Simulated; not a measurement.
# Zr on a Si site in SiO2

Aim: make a Zr on a Si site in a supercell of 48 atoms of SiO2, relax it, and find its formation energy, moment and surroundings.

Program: an electronic-structure code. Level of theory: DFT PBE, scalar-relativistic, plane waves, PAW. These are calculated values, not measurements.

2 further runs of the same task are left out: 2 that didn't finish.

### 1 The structure to begin with

Symmetry: Imma, No. 74, orthorhombic system. The conventional cell has a = 5.247 Å, b = 9.554 Å, c = 8.883 Å, α = 90.00°, β = 90.00°, γ = 90.00°. Si (site symmetry m) is surrounded by 4 O at 1.60 to 1.61 Å. O (site symmetry mm2) has 2 Si at 1.61 Å in its first shell of neighbours. Around O (site symmetry 2) lie 2 Si at 1.61 Å. Around O (site symmetry 2/m) lie 2 Si at 1.60 Å.

Structure file:

```
CELL_PARAMETERS angstrom
-2.62334 4.77675 4.44167
2.62334 -4.77675 4.44167
2.62334 4.77675 -4.44167
ATOMIC_POSITIONS crystal
Si 0.92955 0.84494 0.08460
Si 0.73966 0.15506 0.58460
Si 0.07045 0.15506 0.91540
Si 0.26034 0.84494 0.41540
O 0.13069 0.88069 0.25000
O 0.86931 0.11931 0.75000
O 0.79318 0.50000 0.79318
O 0.20682 0.00000 0.70682
O 0.20682 0.50000 0.20682
O 0.79318 0.00000 0.29318
O 0.00000 0.00000 0.00000
O 0.50000 0.00000 0.50000
```

Source of the structure: the Materials Project (structure only).

### 2 Quick check of gap, pressure and forces

File input.yaml:

```yaml
crystal:
  lattice:
    - [-2.62333646, 4.776753505, 4.441674725]
    - [2.62333646, -4.776753505, 4.441674725]
    - [2.62333646, 4.776753505, -4.441674725]
  atoms:
    - { symbol: Si, position: [0.9295488, 0.84494489, 0.08460391] }
    - { symbol: Si, position: [0.73965902, 0.15505511, 0.58460391] }
    - { symbol: Si, position: [0.0704512, 0.15505511, 0.91539609] }
    - { symbol: Si, position: [0.26034098, 0.84494489, 0.41539609] }
    - { symbol: O, position: [0.13068887, 0.88068887, 0.25] }
    - { symbol: O, position: [0.86931113, 0.11931113, 0.75] }
    - { symbol: O, position: [0.79317541, 0.5, 0.79317541] }
    - { symbol: O, position: [0.20682459, 0.0, 0.70682459] }
    - { symbol: O, position: [0.20682459, 0.5, 0.20682459] }
    - { symbol: O, position: [0.79317541, 0.0, 0.29317541] }
    - { symbol: O, position: [0.0, 0.0, 0.0] }
    - { symbol: O, position: [0.5, 0.0, 0.5] }
basis:
  ecutwfc: 420
kpoints:
  mp_grid: { grid: [4, 4, 4] }
hamiltonian:
  xc: pbe
scf:
  occupations: { method: gaussian, width: 0.1 }
output:
  forces: true
  stress: true
  eigenvalues: true
```

Run with:

```bash
dft run input.yaml --threads 4 --pin off --max-ram 10240MiB --backend cpu --events-out ev --progress --plain --runs-dir out
```

Standard output:

```text
Warning: RAYON_NUM_THREADS=4 ignored (pool sized by the plan → 4); use --threads N
Engine: dft, aarch64-unknown-linux-gnu
Pseudopotentials: kind: paw
Pseudopotential: Si, paw, valence charge 4, recommended cutoff 420 eV (normal), Si.paw
Pseudopotential: O, paw, valence charge 6, recommended cutoff 420 eV (normal), O.paw
Functional definition: PBE
  parameter kappa = 0.804
  parameter beta = 0.06672455060314922
  exchange = pbe_x(kappa = kappa, mu = beta*pi^2/3)
  correlation = pbe_c(beta = beta)
Crystal: 12 atoms, lattice volume = 222.635 Å³
Basis set: ecut = 420 eV, 4321 PW (Γ), exchange–correlation on 96×96×96 points (8 copies of the dense FFT grid, shifted against one another)
Bands: 44, of which v1, the nominal top of the filled ones, is band 32 counted from 1 (31 counted from 0)
Symmetry: 8 space group operations
Space group: Imma (ITA 74), of the structure as read, at distance tolerance 6.1e-5 Å
k-points: 18 of 64
Non-local potential: Si, projectors of the file, l = 0: 2, l = 1: 2, l = 2: 2
Non-local potential: O, projectors of the file, l = 0: 2, l = 1: 2, l = 2: 1
PAW form: soft (Blöchl's): semilocal exchange-correlation on the pseudo side does not see the compensation charge
PAW one-centre angular grid: Si, 110 points (default); XC on 64 Gauss nodes
PAW one-centre angular grid: O, 110 points (default); XC on 64 Gauss nodes
Initial density: superposition of atomic densities (neutral atoms: chi_scale 0, normalization atom), corrected by the library's trained network
Initial wavefunctions: pseudopotential atomic-orbital guess
Functional: x = pbe(κ = 0.804, μ = 0.2195149727645171), c = pbe(β = 0.06672455060314922)
SCF iter   1: F=—  HF=-7096.217675 eV  |F-HF|=—  |Δ(HF+E_count)|=         —  Δρ=1.72e-3  dr2=6.08e-3  ethr=1.77e-3  ⟨swp⟩=8.2  Hψ=4301  notcnv=0  defer=8
preconditioner: auto → Resta (q_TF=auto, 2.216 Å⁻¹)  ε∞=2.5  [insulator: Δε(μ)=5.488 eV  Ē_g=16.428 eV  σ=0.100 eV  W_gap=1.00  n_scr=40 (ndim 8)  ℏωp=19.9 eV  f_vac=0.376  D(μ)=0.00/eV (n_scr^D=0)  ε∞_Penn≈2.5  vacuum switching on, ρ_ref=2.0e-2 e/Å³]
SCF iter   2: F=—  HF=-7096.219959 eV  |F-HF|=—  |Δ(HF+E_count)|=   2.28e-3  Δρ=6.33e-4  dr2=5.92e-4  ethr=9.50e-6  ⟨swp⟩=2.0  Hψ=1463  notcnv=0  defer=48
SCF iter   3: F=—  HF=-7096.220347 eV  |F-HF|=—  |Δ(HF+E_count)|=   3.87e-4  Δρ=2.71e-4  dr2=1.42e-4  ethr=9.25e-7  ⟨swp⟩=2.1  Hψ=1095  notcnv=0  defer=16
automatic band count: iteration 3 solves 41 bands in place of 44: the levels show a gap, and the empty bands left out lie too high to hold charge; the band table lists the bands solved (type scf.n_extra_bands for more)
SCF iter   4: F=—  HF=-7096.220465 eV  |F-HF|=—  |Δ(HF+E_count)|=   1.18e-4  Δρ=6.59e-5  dr2=7.31e-6  ethr=2.22e-7  ⟨swp⟩=2.0  Hψ=1097  notcnv=0  defer=16
SCF iter   5: F=—  HF=-7096.220276 eV  |F-HF|=—  |Δ(HF+E_count)|=   1.88e-4  Δρ=3.24e-5  dr2=1.39e-6  ethr=1.14e-8  ⟨swp⟩=2.0  Hψ=1257  notcnv=0  defer=16
SCF iter   6: F=-7096.220276 eV  HF=-7096.220276 eV  |F-HF|=4.91e-8  |Δ(HF+E_count)|=   5.60e-8  Δρ=5.80e-6  dr2=4.36e-8  ethr=1.56e-10  ⟨swp⟩=10.1  Hψ=4015  notcnv=0
SCF 1 converged in 6 iterations: F = -7096.220276 eV  dr2 = 4.36e-8
SCF converged after 6 iterations
Free energy (F): -7096.220276 eV
Harris-Foulkes:  -7096.220276 eV  (|F-HF|=4.91e-8)
Internal energy: -7096.220276 eV  (E = F + TS)
E sigma→0 (E₀):  -7096.220276 eV
Fermi energy:    2.231541 eV
--- Per-component energies (eV) ---
  E_band       = -484.173959
  E_kinetic    = 1613.142405
  E_local      = -6077.616124  (includes V_loc(G=0)·N_el)
  E_nonlocal   = 481.383528
  E_hartree    = 2377.416327
  E_xc         = -816.863229
  E_vxc        = -948.106241  (∫ρ·V_xc dr)
  E_paw        = -3326.311109  (= ΣΔE_a)
  E_vpaw       = -307.835658  (= ΣTr[D̂ρ^β])
  E_aug_tail   = 0.020978  (compensation charges beyond the density's cutoff)
  E_ewald      = -1347.393053
  E_smearing   = -0.000000  (= −TS)
  E_closure    = 0.000000  (closes the sum)
  Σ components = -7096.220276   (vs F -7096.220276, Δ=0.00e0)
--- Forces (eV/Å), atoms counted from 1 ---
  atom   1  Si     0.00000000     0.08640679    -0.04515572
  atom   2  Si     0.00000000     0.08640679     0.04515572
  atom   3  Si     0.00000000    -0.08640679     0.04515572
  atom   4  Si     0.00000000    -0.08640679    -0.04515572
  atom   5  O      0.00000000     0.00000000     0.25386938
  atom   6  O      0.00000000     0.00000000    -0.25386938
  atom   7  O      0.00000000    -0.30456100    -0.00000000
  atom   8  O      0.00000000     0.30456100    -0.00000000
  atom   9  O      0.00000000     0.30456100    -0.00000000
  atom  10  O      0.00000000    -0.30456100    -0.00000000
  atom  11  O      0.00000000     0.00000000     0.00000000
  atom  12  O      0.00000000     0.00000000     0.00000000
  max |Σ_I F_I| component: 8.67e-19 eV/Å
--- Stress (GPa, compression-positive) ---
        3.429889       0.000000       0.000000
        0.000000       3.369220       0.000000
        0.000000       0.000000       3.465784
  P = ⅓ Tr σ = 3.4216 GPa (34.216 kbar)
--- Band table (eV; the first three rows and the last of 18) ---
  k-point 0: bands = ["-20.0226", "-19.1084", "-18.6472", "-18.5568", "-18.0283", "-17.9728", "-17.9611", "-17.9467", "-9.4467", "-9.0097", "-8.4221", "-6.3058", "-6.1732", "-6.1564", "-6.0882", "-5.6130", "-3.9564", "-3.6896", "-3.1248", "-3.0852", "-2.6360", "-2.6206", "-2.5749", "-2.5638", "-1.9744", "-1.9331", "-1.9331", "-1.7288", "-1.5615", "-1.2226", "-0.9329", "-0.5140", "4.9771", "8.0120", "8.1943", "8.4212", "8.6132", "8.7543", "9.0742", "9.4078", "9.4720"]
  k-point 1: bands = ["-19.8751", "-19.0102", "-18.9749", "-18.5591", "-18.0163", "-17.9761", "-17.9549", "-17.9491", "-9.3763", "-8.5792", "-8.4268", "-6.4754", "-6.2093", "-6.1788", "-6.0298", "-5.6026", "-3.9277", "-3.7875", "-3.2929", "-2.9690", "-2.8851", "-2.6365", "-2.5690", "-2.3896", "-2.1666", "-2.0007", "-1.9431", "-1.7328", "-1.6387", "-1.3031", "-0.8451", "-0.8274", "5.6489", "8.0008", "8.3135", "8.5999", "8.7318", "8.9660", "9.3808", "9.4186", "9.7297"]
  k-point 2: bands = ["-19.4774", "-19.4774", "-18.7714", "-18.7714", "-17.9952", "-17.9952", "-17.9492", "-17.9492", "-8.9880", "-8.9880", "-7.3420", "-7.3420", "-6.1555", "-6.1555", "-5.7852", "-5.7852", "-3.9196", "-3.9196", "-3.2294", "-3.2294", "-2.7719", "-2.7719", "-2.3828", "-2.3828", "-2.2400", "-2.2400", "-1.9434", "-1.9434", "-1.4747", "-1.4747", "-0.9033", "-0.9033", "7.1753", "7.1753", "8.4889", "8.4889", "8.6844", "8.6844", "9.3577", "9.3577", "9.9808"]
  k-point 17: bands = ["-19.6321", "-19.5816", "-19.1191", "-17.9836", "-17.9737", "-17.9715", "-17.9665", "-17.9504", "-10.4347", "-8.2192", "-7.2618", "-7.2296", "-6.4372", "-5.9831", "-5.7854", "-5.7686", "-3.8105", "-3.6847", "-3.3907", "-3.2824", "-2.8352", "-2.6647", "-2.5480", "-2.4324", "-2.2834", "-2.2280", "-2.0882", "-1.8474", "-1.0684", "-0.7483", "-0.7200", "-0.5370", "6.9933", "6.9936", "7.2495", "7.2841", "8.3252", "8.5463", "8.6396", "9.8746", "9.8914"]
```

It took 2.8 s on 4 threads of Arm Neoverse V1, shared host; peak memory 0.63 GiB.

The probe gives pressure 3.4 GPa, largest force 0.30 eV/Å, gap on this mesh 5.49 eV. By this gap the next run takes a mesh of 6×6×6 and a smearing of 0.02 eV.

[end of part 1 of 4]
